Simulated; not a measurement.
# ZrB (sextet): B2PLYP, RPA-PBE over vertical spin and charge gaps, def2-SVP

Aim: run ZrB (sextet) with these functionals over vertical spin and charge gaps, and hold them against the top wave-function level at the same points.

Computed with an electronic-structure code, Gaussian basis. Level: def2-SVP, all electrons in the functionals, frozen cores in the correlation of double hybrids and RPA.

Plan: B2PLYP, RPA-PBE, at charge 0, sextet; charge 0, quartet; charge 0, octet; charge 1, quintet; charge 1, septet.

15 further runs of the same task are left out: 8 for a known fault of the program, 2 that didn't finish, 5 set aside as unsound or not needed. Runs told in other sessions of the task aren't counted.

## (1) What is computed

The geometry is a PBE0/def2-TZVP stationary point (not a proven minimum). No spin-orbit coupling is included. Elements past krypton take def2 core potentials.

2 atoms, charge 0, spin multiplicity 6.

Atoms are counted from 1 here; the program's logs count them from 0.

Bond lengths: Zr1–B2 2.147 Å.

No dispersion term is added.

The geometry shown and the zero of energy belong to the point charge 0, sextet. The yardstick, RCCSDTQ, and other wave-function levels (R restricted, U unrestricted, valence and pair active spaces) come from earlier runs.

## (2) B2PLYP, charge 0, sextet

in.yaml reads:

```yaml
crystal:
  periodic: [false, false, false]
  atoms:
    - {symbol: Zr, position_ang: [0.000000, 0.000000, 0.000000]}
    - {symbol: B, position_ang: [0.000000, 0.000000, 2.147200]}
basis:
  gaussian: {orbitals: def2-SVP}
magnetization: {spin_polarized: true, initial_magnetization: 5}
hamiltonian: {xc: {name: B2PLYP}}
correlation: {electrons: outside_noble_gas}
```

On the command line:

```
$ dft run in.yaml --threads 1 --pin off --events-out ev --progress --plain --max-ram 4096MiB --backend cpu
```

The log of the run:

```text
Functional definition: B2PLYP
  name "B2PLYP"
  cite "Grimme, J. Chem. Phys. 124, 034108 (2006) doi:10.1063/1.2148954"
  cite "Becke, Phys. Rev. A 38, 3098 (1988) doi:10.1103/PhysRevA.38.3098"
  cite "Lee, Yang & Parr, Phys. Rev. B 37, 785 (1988) doi:10.1103/PhysRevB.37.785"
  parameter a = 0.53
  parameter c = 0.27
  exchange = (1 - a)*b88_x + a*exact_x
  correlation = (1 - c)*lyp_c + c*(mp2_os + mp2_ss)
476 factors; integrals over basis functions are off by at most 1.2e-3 eV
mean field evaluation 1: about -1941.0707 eV, gradient 1.4e1 eV
mean field evaluation 2: about -1941.1966 eV, gradient 1.3e1 eV
mean field evaluation 4: about -1942.4499 eV, gradient 3.1e0 eV
mean field evaluation 8: about -1942.5496 eV, gradient 1.0e-1 eV
mean field evaluation 16: about -1942.5503 eV, gradient 9.2e-4 eV
mean field evaluation 32: about -1942.5501 eV, gradient 7.5e-2 eV
mean field -1942.55031650 eV, -71.3874074235 hartree, gradient 5.3e-6 eV, S^2 8.754859; 6 other end points of the search recorded, 0 dependent functions left out
5 core orbitals not correlated: weight in the atoms' cores, before any rotation towards them, 0.997 or more for the frozen orbitals, at most 0.001 for the correlated occupied ones
reference -1942.55042993 eV, -71.3874115918 hartree; 6, 1 occupied and 34, 39 virtual orbitals, 476 factors
second order -3.87165395 eV of doubles, -0.00000000 eV of singles
Total energy: -1943.59577649 eV, -71.4258273696 hartree
```

Wall time 3 s (1 thread of AMD EPYC 7R13, shared host).

From the report: ⟨S²⟩ of the determinant 8.755 (pure sextet: 8.75).

## (3) B2PLYP, charge 0, quartet

in.yaml, as its differences from that of step 2:

```diff
@@ -7,3 +7,3 @@
   gaussian: {orbitals: def2-SVP}
-magnetization: {spin_polarized: true, initial_magnetization: 5}
+magnetization: {spin_polarized: true, initial_magnetization: 3}
 hamiltonian: {xc: {name: B2PLYP}}
```

Same command.

The log of the run:

```text
Functional definition: B2PLYP
  name "B2PLYP"
  cite "Grimme, J. Chem. Phys. 124, 034108 (2006) doi:10.1063/1.2148954"
  cite "Becke, Phys. Rev. A 38, 3098 (1988) doi:10.1103/PhysRevA.38.3098"
  cite "Lee, Yang & Parr, Phys. Rev. B 37, 785 (1988) doi:10.1103/PhysRevB.37.785"
  parameter a = 0.53
  parameter c = 0.27
  exchange = (1 - a)*b88_x + a*exact_x
  correlation = (1 - c)*lyp_c + c*(mp2_os + mp2_ss)
476 factors; integrals over basis functions are off by at most 1.2e-3 eV
mean field evaluation 1: about -1937.5902 eV, gradient 2.3e1 eV
mean field evaluation 2: about -1937.7078 eV, gradient 2.3e1 eV
mean field evaluation 4: about -1941.6966 eV, gradient 3.0e0 eV
mean field evaluation 8: about -1941.8393 eV, gradient 6.3e-1 eV
mean field evaluation 16: about -1941.8775 eV, gradient 8.8e-2 eV
mean field evaluation 32: about -1941.9816 eV, gradient 1.1e-1 eV
mean field evaluation 64: about -1941.3469 eV, gradient 1.0e0 eV
mean field evaluation 96: about -1941.8641 eV, gradient 8.2e-1 eV
mean field evaluation 128: about -1941.9123 eV, gradient 4.2e-5 eV
mean field evaluation 160: about -1941.9839 eV, gradient 7.1e-2 eV
mean field evaluation 192: about -1919.8949 eV, gradient 7.5e1 eV
mean field evaluation 224: about -1941.9123 eV, gradient 1.3e-3 eV
mean field evaluation 256: about -1941.3550 eV, gradient 4.6e-1 eV
mean field evaluation 288: about -1941.9826 eV, gradient 4.8e-2 eV
mean field evaluation 320: about -1942.0840 eV, gradient 1.5e0 eV
mean field evaluation 352: about -1941.9580 eV, gradient 3.2e-1 eV
mean field evaluation 384: about -1942.1161 eV, gradient 5.4e-1 eV
mean field evaluation 416: about -1942.1903 eV, gradient 3.1e-1 eV
mean field evaluation 448: about -1940.4916 eV, gradient 7.2e0 eV
mean field evaluation 480: about -1940.9692 eV, gradient 6.2e-1 eV
mean field evaluation 512: about -1941.3275 eV, gradient 1.2e0 eV
mean field -1942.19636041 eV, -71.3743997773 hartree, gradient 5.8e-6 eV, S^2 4.516580; 26 other end points of the search recorded, 0 dependent functions left out
5 core orbitals not correlated: weight in the atoms' cores, before any rotation towards them, 0.998 or more for the frozen orbitals, at most 0.001 for the correlated occupied ones
reference -1942.19647246 eV, -71.3744038947 hartree; 5, 2 occupied and 35, 38 virtual orbitals, 476 factors
second order -4.36706046 eV of doubles, -0.00000000 eV of singles
Total energy: -1943.37557878 eV, -71.4177352529 hartree
```

It took 38 s on 1 thread of AMD EPYC 7R13, shared host.

From the report: ⟨S²⟩ of the determinant 4.517 (pure quartet: 3.75). The determinant of B2PLYP (⟨S²⟩ 4.52) is far from a pure spin state, so its energy mixes those of several spin states; that is harmless only where they are near-degenerate.

From charge 0, sextet: +21.2 kJ/mol.

## (4) B2PLYP, charge 0, octet

in.yaml, as its differences from that of step 3:

```diff
@@ -7,3 +7,3 @@
   gaussian: {orbitals: def2-SVP}
-magnetization: {spin_polarized: true, initial_magnetization: 3}
+magnetization: {spin_polarized: true, initial_magnetization: 7}
 hamiltonian: {xc: {name: B2PLYP}}
```

Launched as before.

The log of the run:

```text
Functional definition: B2PLYP
  name "B2PLYP"
  cite "Grimme, J. Chem. Phys. 124, 034108 (2006) doi:10.1063/1.2148954"
  cite "Becke, Phys. Rev. A 38, 3098 (1988) doi:10.1103/PhysRevA.38.3098"
  cite "Lee, Yang & Parr, Phys. Rev. B 37, 785 (1988) doi:10.1103/PhysRevB.37.785"
  parameter a = 0.53
  parameter c = 0.27
  exchange = (1 - a)*b88_x + a*exact_x
  correlation = (1 - c)*lyp_c + c*(mp2_os + mp2_ss)
476 factors; integrals over basis functions are off by at most 1.2e-3 eV
mean field evaluation 1: about -1937.2649 eV, gradient 1.1e1 eV
mean field evaluation 2: about -1937.4133 eV, gradient 1.1e1 eV
mean field evaluation 4: about -1938.4867 eV, gradient 9.7e-1 eV
mean field evaluation 8: about -1938.5030 eV, gradient 3.7e-2 eV
mean field evaluation 16: about -1938.5031 eV, gradient 5.2e-4 eV
mean field evaluation 32: about -1938.5173 eV, gradient 4.3e-3 eV
mean field evaluation 64: about -1938.5170 eV, gradient 5.8e-2 eV
mean field -1938.51728693 eV, -71.2391963204 hartree, gradient 9.6e-6 eV, S^2 15.751472; 8 other end points of the search recorded, 0 dependent functions left out
5 core orbitals not correlated: weight in the atoms' cores, before any rotation towards them, 0.995 or more for the frozen orbitals, at most 0.003 for the correlated occupied ones
reference -1938.51742596 eV, -71.2392014299 hartree; 7, 0 occupied and 33, 40 virtual orbitals, 476 factors
second order -1.82032018 eV of doubles, -0.00000000 eV of singles
Total energy: -1939.00891241 eV, -71.2572632238 hartree
```

It took 6.5 s on 1 thread of AMD EPYC 7R13, shared host.

From the report: ⟨S²⟩ of the determinant 15.751 (pure octet: 15.75).

From charge 0, sextet: +442.6 kJ/mol.

## (5) B2PLYP, charge 1, quintet

in.yaml, as its differences from that of step 4:

```diff
@@ -7,3 +7,4 @@
   gaussian: {orbitals: def2-SVP}
-magnetization: {spin_polarized: true, initial_magnetization: 7}
+total_charge: 1
+magnetization: {spin_polarized: true, initial_magnetization: 4}
 hamiltonian: {xc: {name: B2PLYP}}
```

The command is unchanged.

The log of the run:

```text
Functional definition: B2PLYP
  name "B2PLYP"
  cite "Grimme, J. Chem. Phys. 124, 034108 (2006) doi:10.1063/1.2148954"
  cite "Becke, Phys. Rev. A 38, 3098 (1988) doi:10.1103/PhysRevA.38.3098"
  cite "Lee, Yang & Parr, Phys. Rev. B 37, 785 (1988) doi:10.1103/PhysRevB.37.785"
  parameter a = 0.53
  parameter c = 0.27
  exchange = (1 - a)*b88_x + a*exact_x
  correlation = (1 - c)*lyp_c + c*(mp2_os + mp2_ss)
476 factors; integrals over basis functions are off by at most 1.2e-3 eV
mean field evaluation 1: about -1931.4402 eV, gradient 2.4e1 eV
mean field evaluation 2: about -1931.4469 eV, gradient 2.4e1 eV
mean field evaluation 4: about -1935.8344 eV, gradient 2.5e0 eV
mean field evaluation 8: about -1936.0009 eV, gradient 4.4e-1 eV
mean field evaluation 16: about -1936.0090 eV, gradient 8.0e-4 eV
mean field evaluation 32: about -1936.2473 eV, gradient 4.8e-6 eV
mean field evaluation 64: about -1934.3611 eV, gradient 1.3e1 eV
mean field evaluation 96: about -1935.7229 eV, gradient 1.8e0 eV
mean field -1936.24732853 eV, -71.1557768877 hartree, gradient 4.8e-6 eV, S^2 6.006242; 8 other end points of the search recorded, 0 dependent functions left out
5 core orbitals not correlated: weight in the atoms' cores, before any rotation towards them, 0.997 or more for the frozen orbitals, at most 0.001 for the correlated occupied ones
reference -1936.24745605 eV, -71.1557815742 hartree; 5, 1 occupied and 35, 39 virtual orbitals, 476 factors
second order -3.35244474 eV of doubles, -0.00000000 eV of singles
Total energy: -1937.15261613 eV, -71.1890455936 hartree
```

It took 5.5 s on 1 thread of AMD EPYC 7R13, shared host.

From the report: ⟨S²⟩ of the determinant 6.006 (pure quintet: 6.00).

From charge 0, sextet: +621.7 kJ/mol.

## (6) B2PLYP, charge 1, septet

in.yaml, as its differences from that of step 5:

```diff
@@ -8,3 +8,3 @@
 total_charge: 1
-magnetization: {spin_polarized: true, initial_magnetization: 4}
+magnetization: {spin_polarized: true, initial_magnetization: 6}
 hamiltonian: {xc: {name: B2PLYP}}
```

Same command.

The log of the run:

```text
Functional definition: B2PLYP
  name "B2PLYP"
  cite "Grimme, J. Chem. Phys. 124, 034108 (2006) doi:10.1063/1.2148954"
  cite "Becke, Phys. Rev. A 38, 3098 (1988) doi:10.1103/PhysRevA.38.3098"
  cite "Lee, Yang & Parr, Phys. Rev. B 37, 785 (1988) doi:10.1103/PhysRevB.37.785"
  parameter a = 0.53
  parameter c = 0.27
  exchange = (1 - a)*b88_x + a*exact_x
  correlation = (1 - c)*lyp_c + c*(mp2_os + mp2_ss)
476 factors; integrals over basis functions are off by at most 1.2e-3 eV
mean field evaluation 1: about -1932.2033 eV, gradient 9.8e0 eV
mean field evaluation 2: about -1932.2087 eV, gradient 9.8e0 eV
mean field evaluation 4: about -1932.7806 eV, gradient 1.5e0 eV
mean field evaluation 8: about -1932.8092 eV, gradient 8.6e-2 eV
mean field evaluation 16: about -1932.8096 eV, gradient 2.4e-5 eV
mean field evaluation 32: about -1932.8076 eV, gradient 2.8e-1 eV
mean field -1932.80964874 eV, -71.0294444857 hartree, gradient 2.6e-7 eV, S^2 12.001298; 6 other end points of the search recorded, 0 dependent functions left out
5 core orbitals not correlated: weight in the atoms' cores, before any rotation towards them, 0.996 or more for the frozen orbitals, at most 0.003 for the correlated occupied ones
reference -1932.80978858 eV, -71.0294496249 hartree; 6, 0 occupied and 34, 40 virtual orbitals, 476 factors
second order -1.70437829 eV of doubles, -0.00000000 eV of singles
Total energy: -1933.26997072 eV, -71.0463610065 hartree
```

Wall time 2.4 s (1 thread of AMD EPYC 7R13, shared host).

From the report: ⟨S²⟩ of the determinant 12.001 (pure septet: 12.00).

From charge 0, sextet: +996.3 kJ/mol.

(Part 1 of 2 ends here.)
